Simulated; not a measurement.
TaCo: convergence with xc grid

Input of the first run (xc grid 1); the others differ in this setting and in those tied to it:

Contents of input.yaml:

```yaml
crystal:
  lattice:
    - [3.068399, 0.0, 0.0]
    - [0.0, 3.068399, 0.0]
    - [0.0, 0.0, 3.068399]
  atoms:
    - { symbol: Ta, position: [0.0, 0.0, 0.0] }
    - { symbol: Co, position: [0.5, 0.5, 0.5], spin: 2.0 }
hamiltonian:
  xc: pbesol
  pseudopotentials: { kind: paw, level: accurate }
magnetization:
  spin_polarized: true
kpoints:
  mp_grid: { grid: [7, 7, 7] }
scf:
  occupations: { method: gaussian, width: 0.05 }
output:
  forces: true
  stress: true
  eigenvalues: true
basis:
  xc_grid: 1
```

Potentials or basis: built-in PAW earlier set.

Launch:

```sh
$ dft run input.yaml --threads 2 --pin off --max-ram 5632MiB --backend cpu --events-out ev --progress --plain --runs-dir out
```

The cell comes from a database or a generator and needn't be the stable form of this composition.

Hardware: 2 threads of Arm Neoverse V1, on a shared host.

```tsv
xc grid	energy less the tightest run, at zero smearing (meV/atom)	SCF cycles	CPU time (s)	peak memory (GiB)
1	0.00	21	57	0.51
2	0.00	21	58	0.52
3	0.00	21	58	0.54
4	0.00	21	60	0.59
5	0.00	21	60	0.65
```

Against the tightest run, the energy stays within 1 meV/atom from 1 on. The tightest run that finished is the yardstick and may itself not be fully converged.

 Spin-orbit coupling is left out, which matters for the levels of Ta.
